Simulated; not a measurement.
# LiNbO3: field gradients as cell or settings change, part 3 of 4

Aim: follow the field gradients at the nuclei of LiNbO3 through further changes. The cell is a structure deposited in the COD. Its positions were relaxed in an earlier run. Planned: z stretched by -3 %, ions relaxed; z stretched by -2 %, ions relaxed; z stretched by -1 %, ions relaxed; z stretched by +1 %, ions relaxed.

DFT, PBE, plane-wave PAW, default files, scalar-relativistic, frozen cores. Earlier steps stand in the parts before.

**4. Z stretched by -1 %, ions relaxed**

The input, input.yaml:

```yaml
crystal:
  lattice:
    - [2.6059990464, 1.5045742509, 4.7374767]
    - [-2.6059990464, 1.5045742509, 4.7374767]
    - [0.0, -3.0091485019, 4.7374767]
  atoms:
    - { symbol: Li, position: [0.3564845627, 0.3564845627, 0.3564845627] }
    - { symbol: Li, position: [0.6435154373, 0.6435154373, 0.6435154373] }
    - { symbol: Nb, position: [0.1439510899, 0.1439510899, 0.1439510899] }
    - { symbol: Nb, position: [0.8560489101, 0.8560489101, 0.8560489101] }
    - { symbol: O, position: [0.5618131457, 0.9551681634, 0.216262904] }
    - { symbol: O, position: [0.216262904, 0.5618131457, 0.9551681634] }
    - { symbol: O, position: [0.9551681634, 0.216262904, 0.5618131457] }
    - { symbol: O, position: [0.4381868543, 0.0448318366, 0.783737096] }
    - { symbol: O, position: [0.783737096, 0.4381868543, 0.0448318366] }
    - { symbol: O, position: [0.0448318366, 0.783737096, 0.4381868543] }
kpoints:
  mp_grid: { grid: [7, 7, 7] }
scf:
  occupations: { method: fermi_dirac, width: 0.02 }
hamiltonian:
  xc: pbe
  pseudopotentials: { kind: paw, frozen_core: stored }
output:
  forces: true
  stress: true
  populations: true
  efg: { quadrupole_moments_barn: { Li: -0.0401, Nb: -0.32, O: -0.02558 } }
relax:
  f_tol: 0.02
  max_steps: 60
```

Run with:

```console
dft run input.yaml --threads 4 --pin off --max-ram 8192MiB --backend cpu --events-out ev --progress --plain --runs-dir out
```

The program printed:

```text
Warning: output.stress: scf.convergence.dr2_threshold = 1e-7 eV (the SCF's general default) is looser than the 1e-9 eV advised for a printed stress (1e-10 eV for each atom of the cell: 10). What an SCF threshold leaves in a stress goes as its square root, and in the free energy as the threshold itself, and one threshold admits the most on a small cell: of the crystals measured, under no hybrid functional and no lock of the moments, on runs that ended without the residual-converged pass, on stresses that held no estimate of that error, the worst erred by over 100 MPa in a component at 1e-7 eV an atom and by under 5 at 1e-10. Every solve of this run answers to scf.convergence.dr2_threshold, and the tensor of one is reported: a single SCF on the reported geometry and on this run's grids (its basis.xc_grid and basis.ecutrho_ratio typed), with scf.convergence.dr2_threshold at 1e-9 eV or tighter, prints it and tightens no other solve. Else set scf.convergence.dr2_threshold to 1e-9 eV or tighter. The threshold is an SCF's pass mark: one that does not reach it within its budget of iterations ends unconverged, or closes short of it on a stop that the run arms, and scf.convergence.dr2_threshold's page says what that costs each kind of run
Warning: RAYON_NUM_THREADS=4 ignored (pool sized by the plan → 4); use --threads N
Nb: output.efg is read without spin–orbit coupling, which moves field gradients at and beside such atoms by some per cent and up to a factor of two; PAW files take it under magnetization.noncollinear and magnetization.spin_orbit
Engine: dft, x86_64-unknown-linux-gnu
Pseudopotentials: kind: paw
Pseudopotential: Li, paw, valence charge 3, recommended cutoff 420 eV (normal), Li.paw
Pseudopotential: Nb, paw, valence charge 13, recommended cutoff 420 eV (normal), Nb.paw
Pseudopotential: O, paw, valence charge 6, recommended cutoff 420 eV (normal), O.paw
Functional definition: PBE
  parameter kappa = 0.804
  parameter beta = 0.06672455060314922
  exchange = pbe_x(kappa = kappa, mu = beta*pi^2/3)
  correlation = pbe_c(beta = beta)
Crystal: 10 atoms, lattice volume = 111.452 Å³
Basis set: ecut = 420 eV, 2193 PW (Γ), exchange–correlation on 80×80×80 points (8 copies of the dense FFT grid, shifted against one another)
Bands: 44, of which v1, the nominal top of the filled ones, is band 34 counted from 1 (33 counted from 0)
Symmetry: 6 space group operations
Space group: R-3 (ITA 148), of the structure as read, at distance tolerance 4.8e-5 Å
k-points: 60 of 343
Non-local potential: Li, projectors of the file, l = 0: 3, l = 1: 2, l = 2: 1
Non-local potential: Nb, projectors of the file, l = 0: 3, l = 1: 2, l = 2: 2, l = 3: 1
Non-local potential: O, projectors of the file, l = 0: 2, l = 1: 2, l = 2: 1
PAW form: soft (Blöchl's): semilocal exchange-correlation on the pseudo side does not see the compensation charge
PAW one-centre angular grid: Li, 110 points (default); XC on 64 Gauss nodes
PAW one-centre angular grid: Nb, 590 points (default); XC on 64 Gauss nodes
PAW one-centre angular grid: O, 110 points (default); XC on 64 Gauss nodes
Initial density: superposition of atomic densities (neutral atoms: chi_scale 0, normalization atom), corrected by the library's trained network
Initial wavefunctions: pseudopotential atomic-orbital guess
Functional: x = pbe(κ = 0.804, μ = 0.2195149727645171), c = pbe(β = 0.06672455060314922)
SCF iter   1: F=—  HF=-12929.272983 eV  |F-HF|=—  |Δ(HF+E_count)|=         —  Δρ=3.93e-3  dr2=1.04e-2  ethr=1.77e-3  ⟨swp⟩=6.5  Hψ=10661  notcnv=0  defer=2
preconditioner: auto → Resta (q_TF=auto, 2.513 Å⁻¹)  ε∞=5.4  [insulator: Δε(μ)=3.974 eV  Ē_g=11.562 eV  σ=0.020 eV  W_gap=1.00  n_scr=26 (ndim 8)  ℏωp=24.4 eV  f_vac=0.022  D(μ)=0.00/eV (n_scr^D=0)  ε∞_Penn≈5.4]
SCF iter   2: F=—  HF=-12929.273667 eV  |F-HF|=—  |Δ(HF+E_count)|=   6.84e-4  Δρ=1.85e-3  dr2=1.83e-3  ethr=1.54e-5  ⟨swp⟩=2.1  Hψ=4697  notcnv=0  defer=240
SCF iter   3: F=—  HF=-12929.273981 eV  |F-HF|=—  |Δ(HF+E_count)|=   3.14e-4  Δρ=9.52e-4  dr2=4.12e-4  ethr=2.70e-6  ⟨swp⟩=2.3  Hψ=3534  notcnv=0  defer=240
SCF iter   4: F=—  HF=-12929.274209 eV  |F-HF|=—  |Δ(HF+E_count)|=   2.28e-4  Δρ=4.28e-4  dr2=9.73e-5  ethr=6.06e-7  ⟨swp⟩=2.0  Hψ=3580  notcnv=0  defer=240
iter 5 did not close the SCF: its close was put off for the readings that it lacked (scf_convergence_deferred on its scf_iter line)
SCF iter   5: F=-12929.274258 eV  HF=-12929.274257 eV  |F-HF|=4.24e-7  |Δ(HF+E_count)|=   4.78e-5  Δρ=9.24e-5  dr2=7.22e-6  ethr=1.43e-7  ⟨swp⟩=2.4  Hψ=3993  notcnv=0  defer=240
SCF iter   6: F=-12929.274260 eV  HF=-12929.274260 eV  |F-HF|=7.71e-8  |Δ(HF+E_count)|=   2.26e-6  Δρ=9.81e-6  dr2=1.58e-7  ethr=1.06e-8  ⟨swp⟩=2.0  Hψ=8389  notcnv=0
SCF 1 converged in 6 iterations: F = -12929.274260 eV  dr2 = 1.58e-7
relax step   1: F+E_penalty+E_count = -12929.27425967 eV  Δ(F+E_penalty+E_count) = +0.000e0 eV  max|allowed force component| = 1.541e-1 eV/Å  Δτ_max = 0.0000 Å  (6 SCF iters, dr2 threshold 1.00e-5 eV, accepted)
Initial density: handed on by an earlier stage of this run
Initial wavefunctions: those handed on with the density
iter 1 solved again at ethr=1.14e-6 eV; its pass at ethr=3.10e-3 eV (dr2=7.75e-4 eV) is discarded
SCF iter   1: F=—  HF=-12929.278269 eV  |F-HF|=—  |Δ(HF+E_count)|=         —  Δρ=1.06e-3  dr2=8.39e-4  ethr=1.14e-6  ⟨swp⟩=2.0  Hψ=7627  notcnv=0  defer=240
preconditioner: auto → Resta (q_TF=auto, 2.513 Å⁻¹)  ε∞=5.5  [insulator: Δε(μ)=3.977 eV  Ē_g=11.537 eV  σ=0.020 eV  W_gap=1.00  n_scr=26 (ndim 8)  ℏωp=24.4 eV  f_vac=0.022  D(μ)=0.00/eV (n_scr^D=0)  ε∞_Penn≈5.5]
SCF iter   2: F=—  HF=-12929.278105 eV  |F-HF|=—  |Δ(HF+E_count)|=   1.65e-4  Δρ=4.51e-4  dr2=2.37e-4  ethr=1.14e-6  ⟨swp⟩=2.0  Hψ=3489  notcnv=0  defer=240
SCF iter   3: F=—  HF=-12929.278076 eV  |F-HF|=—  |Δ(HF+E_count)|=   2.92e-5  Δρ=2.39e-4  dr2=5.27e-5  ethr=3.48e-7  ⟨swp⟩=2.0  Hψ=3154  notcnv=0  defer=240
SCF iter   4: F=—  HF=-12929.278066 eV  |F-HF|=—  |Δ(HF+E_count)|=   9.41e-6  Δρ=5.54e-5  dr2=2.55e-6  ethr=7.74e-8  ⟨swp⟩=2.0  Hψ=3840  notcnv=0  defer=240
SCF iter   5: F=-12929.278066 eV  HF=-12929.278066 eV  |F-HF|=2.89e-8  |Δ(HF+E_count)|=   1.12e-7  Δρ=8.16e-6  dr2=1.09e-7  ethr=2.18e-9  ⟨swp⟩=4.0  Hψ=7927  notcnv=0
SCF 2 converged in 5 iterations: F = -12929.278066 eV  dr2 = 1.09e-7
relax step   2: F+E_penalty+E_count = -12929.27806630 eV  Δ(F+E_penalty+E_count) = -3.807e-3 eV  max|allowed force component| = 2.665e-2 eV/Å  Δτ_max = 0.0091 Å  (5 SCF iters, dr2 threshold 1.48e-6 eV, accepted)
SCF iter   1: F=—  HF=-12929.278360 eV  |F-HF|=—  |Δ(HF+E_count)|=         —  Δρ=2.45e-4  dr2=3.58e-5  ethr=1.36e-6  ⟨swp⟩=2.0  Hψ=5226  notcnv=0  defer=240
preconditioner: auto → Resta (q_TF=auto, 2.513 Å⁻¹)  ε∞=5.5  [insulator: Δε(μ)=3.979 eV  Ē_g=11.538 eV  σ=0.020 eV  W_gap=1.00  n_scr=26 (ndim 8)  ℏωp=24.4 eV  f_vac=0.021  D(μ)=0.00/eV (n_scr^D=0)  ε∞_Penn≈5.5]
SCF iter   2: F=—  HF=-12929.278362 eV  |F-HF|=—  |Δ(HF+E_count)|=   1.88e-6  Δρ=1.39e-4  dr2=1.34e-5  ethr=5.27e-8  ⟨swp⟩=1.0  Hψ=3120  notcnv=0  defer=240
SCF iter   3: F=—  HF=-12929.278362 eV  |F-HF|=—  |Δ(HF+E_count)|=   4.85e-7  Δρ=6.25e-5  dr2=4.44e-6  ethr=1.97e-8  ⟨swp⟩=2.0  Hψ=3480  notcnv=0  defer=240
SCF iter   4: F=—  HF=-12929.278361 eV  |F-HF|=—  |Δ(HF+E_count)|=   8.27e-7  Δρ=1.52e-5  dr2=1.56e-7  ethr=6.53e-9  ⟨swp⟩=2.0  Hψ=3300  notcnv=0  defer=240
SCF iter   5: F=-12929.278361 eV  HF=-12929.278361 eV  |F-HF|=4.13e-9  |Δ(HF+E_count)|=   3.81e-8  Δρ=3.92e-6  dr2=2.04e-8  ethr=1.47e-10  ⟨swp⟩=4.0  Hψ=7800  notcnv=0
SCF 3 converged in 5 iterations: F = -12929.278361 eV  dr2 = 2.04e-8
relax step   3: F+E_penalty+E_count = -12929.27836142 eV  Δ(F+E_penalty+E_count) = -2.951e-4 eV  max|allowed force component| = 2.216e-2 eV/Å  Δτ_max = 0.0031 Å  (5 SCF iters, accepted)
SCF iter   1: F=—  HF=-12929.278431 eV  |F-HF|=—  |Δ(HF+E_count)|=         —  Δρ=3.09e-4  dr2=5.41e-5  ethr=1.01e-7  ⟨swp⟩=3.1  Hψ=6876  notcnv=0  defer=240
preconditioner: auto → Resta (q_TF=auto, 2.513 Å⁻¹)  ε∞=5.5  [insulator: Δε(μ)=3.980 eV  Ē_g=11.537 eV  σ=0.020 eV  W_gap=1.00  n_scr=26 (ndim 8)  ℏωp=24.4 eV  f_vac=0.021  D(μ)=0.00/eV (n_scr^D=0)  ε∞_Penn≈5.5]
SCF iter   2: F=—  HF=-12929.278421 eV  |F-HF|=—  |Δ(HF+E_count)|=   9.19e-6  Δρ=1.51e-4  dr2=1.11e-5  ethr=7.95e-8  ⟨swp⟩=1.1  Hψ=3232  notcnv=0  defer=240
SCF iter   3: F=—  HF=-12929.278421 eV  |F-HF|=—  |Δ(HF+E_count)|=   5.44e-7  Δρ=6.50e-5  dr2=3.79e-6  ethr=1.63e-8  ⟨swp⟩=2.0  Hψ=3770  notcnv=0  defer=240
SCF iter   4: F=—  HF=-12929.278420 eV  |F-HF|=—  |Δ(HF+E_count)|=   5.40e-7  Δρ=1.48e-5  dr2=2.29e-7  ethr=5.58e-9  ⟨swp⟩=2.0  Hψ=3343  notcnv=0  defer=240
SCF iter   5: F=-12929.278420 eV  HF=-12929.278420 eV  |F-HF|=3.12e-9  |Δ(HF+E_count)|=   4.25e-8  Δρ=2.65e-6  dr2=1.38e-8  ethr=1.47e-10  ⟨swp⟩=4.0  Hψ=8552  notcnv=0
SCF 4 converged in 5 iterations: F = -12929.278420 eV  dr2 = 1.38e-8
relax step   4: F+E_penalty+E_count = -12929.27842033 eV  Δ(F+E_penalty+E_count) = -5.891e-5 eV  max|allowed force component| = 8.135e-3 eV/Å  Δτ_max = 0.0023 Å  (5 SCF iters, accepted)
NSCF: frozen V_eff on 60 k-points
the band table was solved once a step of the walk had ended and its energy, with any forces and stress, was formed, with the checks that follow a solve (12035 applications of the Hamiltonian). They found nothing against the state; the energy, forces and stress were not computed again (output.eigenvalues in the input reference)
SCF converged after 5 iterations
Free energy (F): -12929.278420 eV
Harris-Foulkes:  -12929.278420 eV  (|F-HF|=3.12e-9)
Internal energy: -12929.278420 eV  (E = F + TS)
E sigma→0 (E₀):  -12929.278420 eV
Fermi energy:    8.452109 eV
--- Per-component energies (eV) ---
  E_band       = -565.788281
  E_kinetic    = 1886.095938
  E_local      = -4682.312543  (includes V_loc(G=0)·N_el)
  E_nonlocal   = 450.683320
  E_hartree    = 1626.072192
  E_xc         = -818.084720
  E_vxc        = -1021.771965  (∫ρ·V_xc dr)
  E_paw        = -7133.769732  (= ΣΔE_a)
  E_vpaw       = -450.643609  (= ΣTr[D̂ρ^β])
  E_aug_tail   = 0.014720  (compensation charges beyond the density's cutoff)
  E_ewald      = -4257.977595
  E_smearing   = -0.000000  (= −TS)
  E_closure    = 0.000000  (closes the sum)
  Σ components = -12929.278420   (vs F -12929.278420, Δ=0.00e0)
--- Forces (eV/Å), atoms counted from 1 ---
  atom   1  Li     0.00000000    -0.00000000     0.00768992
  atom   2  Li    -0.00000000     0.00000000    -0.00768992
  atom   3  Nb    -0.00000000    -0.00000000     0.00813540
  atom   4  Nb     0.00000000     0.00000000    -0.00813540
  atom   5  O      0.00206656    -0.00652222    -0.00042756
  atom   6  O      0.00461513     0.00505081    -0.00042756
  atom   7  O     -0.00668169     0.00147142    -0.00042756
  atom   8  O     -0.00206656     0.00652222     0.00042756
  atom   9  O     -0.00461513    -0.00505081     0.00042756
  atom  10  O      0.00668169    -0.00147142     0.00042756
  max |Σ_I F_I| component: 1.28e-17 eV/Å
--- Stress (GPa, compression-positive) ---
        2.414427       0.000001       0.000000
       -0.000001       2.414427       0.000000
       -0.000000       0.000000       2.387584
  P = ⅓ Tr σ = 2.4055 GPa (24.055 kbar)
--- PAW observables at the nuclei: V_zz in 10²¹ V/m², potentials from the cell's mean, atoms counted from 1 ---
  atom   1  Li V_zz =    +0.052047   η = 0.0000   by run symmetry: allowed   C_q = -0.0505 MHz
            electrostatic potential = -171.421999 V   contact ρ = none
  atom   2  Li V_zz =    +0.052047   η = 0.0000   by run symmetry: allowed   C_q = -0.0505 MHz
            electrostatic potential = -171.421999 V   contact ρ = none
  atom   3  Nb V_zz =    +7.953670   η = 0.0000   by run symmetry: allowed   C_q = -61.5420 MHz
            electrostatic potential = -6132.527052 V   contact ρ = none
  atom   4  Nb V_zz =    +7.953670   η = 0.0000   by run symmetry: allowed   C_q = -61.5420 MHz
            electrostatic potential = -6132.527052 V   contact ρ = none
  atom   5  O  V_zz =    +1.901309   η = 0.7571   by run symmetry: allowed   C_q = -1.1760 MHz
            electrostatic potential = -623.453646 V   contact ρ = none
  atom   6  O  V_zz =    +1.901309   η = 0.7571   by run symmetry: allowed   C_q = -1.1760 MHz
            electrostatic potential = -623.453646 V   contact ρ = none
  atom   7  O  V_zz =    +1.901309   η = 0.7571   by run symmetry: allowed   C_q = -1.1760 MHz
            electrostatic potential = -623.453646 V   contact ρ = none
  atom   8  O  V_zz =    +1.901309   η = 0.7571   by run symmetry: allowed   C_q = -1.1760 MHz
            electrostatic potential = -623.453646 V   contact ρ = none
  atom   9  O  V_zz =    +1.901309   η = 0.7571   by run symmetry: allowed   C_q = -1.1760 MHz
            electrostatic potential = -623.453646 V   contact ρ = none
  atom  10  O  V_zz =    +1.901309   η = 0.7571   by run symmetry: allowed   C_q = -1.1760 MHz
            electrostatic potential = -623.453646 V   contact ρ = none
--- Band table (eV; the first three rows and the last of 60) ---
  k-point 0: bands = ["-47.4983", "-47.4156", "-36.0170", "-36.0072", "-23.9851", "-23.9851", "-23.6849", "-23.5277", "-23.5277", "-23.5221", "-10.3503", "-9.3887", "-9.3887", "-8.8800", "-8.8789", "-8.8789", "2.3723", "3.1665", "3.1665", "3.1865", "3.1865", "3.5819", "3.6722", "3.6722", "4.5988", "4.8601", "4.8601", "5.2755", "5.9532", "5.9532", "5.9745", "6.1501", "6.2676", "6.2676", "10.8620", "11.1935", "11.3277", "11.3277", "11.5695", "11.5695", "13.6488", "14.6752", "14.6752", "15.1098"]
  k-point 1: bands = ["-47.4947", "-47.4192", "-36.0166", "-36.0076", "-23.9939", "-23.9740", "-23.6729", "-23.5762", "-23.5217", "-23.4949", "-10.2813", "-9.4339", "-9.3982", "-8.9687", "-8.9004", "-8.7763", "2.4450", "2.8059", "2.8995", "3.1263", "3.4289", "3.6727", "3.6973", "3.9268", "4.3083", "4.8936", "5.2201", "5.4858", "5.6956", "5.7940", "6.0971", "6.1585", "6.1992", "6.3027", "10.8126", "11.0124", "11.3344", "11.4764", "11.5535", "11.6007", "13.8944", "14.5586", "14.6357", "15.1140"]
  k-point 2: bands = ["-47.4850", "-47.4290", "-36.0155", "-36.0088", "-24.0123", "-23.9444", "-23.6475", "-23.6354", "-23.5130", "-23.4835", "-10.0979", "-9.5351", "-9.4183", "-9.0597", "-8.9483", "-8.6851", "2.4736", "2.5962", "2.7150", "2.9582", "3.2097", "3.7963", "4.1146", "4.1696", "4.2027", "4.7969", "5.3559", "5.5366", "5.7460", "5.8837", "5.9712", "6.1305", "6.2261", "6.3063", "10.6734", "10.7432", "11.3024", "11.4285", "11.6714", "11.7955", "14.0237", "14.4694", "14.8387", "15.1501"]
  k-point 59: bands = ["-47.4943", "-47.4195", "-36.0166", "-36.0077", "-23.9957", "-23.9758", "-23.6844", "-23.5718", "-23.5199", "-23.4887", "-10.0654", "-9.4007", "-9.3791", "-9.1855", "-8.9211", "-8.8271", "2.6081", "2.7666", "3.1683", "3.2158", "3.4873", "3.6148", "3.8554", "3.9643", "4.4551", "4.5894", "4.7152", "5.0267", "5.7333", "5.7627", "5.9962", "6.0868", "6.2828", "6.3132", "10.8109", "11.2195", "11.3404", "11.3693", "11.6278", "11.7172", "14.6150", "14.6499", "14.7799", "15.0028"]
--- Relaxed structure (4 steps of the walk, 4 accepted, 0 SCFs on fresh bases) ---
  F+E_penalty+E_count = -12929.27842033 eV   max|allowed force component| = 8.135e-3 eV/Å
  atoms:
    - { symbol: Li, position: [0.3567700843089775, 0.3567700843089775, 0.3567700843089774] }
    - { symbol: Li, position: [0.6432299156910225, 0.6432299156910225, 0.6432299156910224] }
    - { symbol: Nb, position: [0.14359260951656003, 0.14359260951656003, 0.14359260951656003] }
    - { symbol: Nb, position: [0.8564073904834401, 0.8564073904834401, 0.85640739048344] }
    - { symbol: O, position: [0.5621198597892105, 0.9553793615400771, 0.2172913589633258] }
    - { symbol: O, position: [0.2172913589633258, 0.5621198597892104, 0.9553793615400767] }
    - { symbol: O, position: [0.955379361540077, 0.2172913589633258, 0.5621198597892102] }
    - { symbol: O, position: [0.4378801402107896, 0.044620638459923145, 0.7827086410366741] }
    - { symbol: O, position: [0.7827086410366741, 0.43788014021078947, 0.04462063845992298] }
    - { symbol: O, position: [0.04462063845992309, 0.7827086410366741, 0.4378801402107894] }
--- Löwdin populations: 10 sites ---
  site symbol       q [e]
     0     Li      2.2676
     1     Li      2.2676
     2     Nb     11.5105
     3     Nb     11.5105
     4      O      6.6772
     5      O      6.6772
     6      O      6.6772
     7      O      6.6772
     8      O      6.6772
     9      O      6.6772
  spilling = 0.005597 (of n_electrons = 68.000000)
```

Run time: 4.4 s. Hardware: 4 threads of AMD EPYC 9R45 (Zen 5), shared host; peak memory 0.66 GiB.

Relaxation path:

```csv
step,energy change (eV),largest force component (eV/Å)
1,0.0000,0.154
2,-0.0038,0.027
3,-0.0041,0.022
4,-0.0042,0.008
```

Largest displacement: 0.008 Å (atom 5 and its like, O); mean 0.006 Å.

The run ends with gap on the mesh 3.98 eV, largest force 0.008 eV/Å, pressure 2.4 GPa.

Against step 2 (V_zz in 10²¹ V/m²):

```csv
site,atoms,"V_zz, step 2","V_zz, step 4","η, step 2","η, step 4"
Li,"1, 2",0.069,0.052,0.00,0.00
Nb,"3, 4",8.50,7.95,0.00,0.00
O,"5, 6, 7, …",1.84,1.90,0.80,0.76
```

The sizes of the gradients above 0.15 moved by 6 % at Nb (8.50 to 7.95). With rigid cores the core electrons don't respond to the crystal's field.

[end of part 3 of 4]
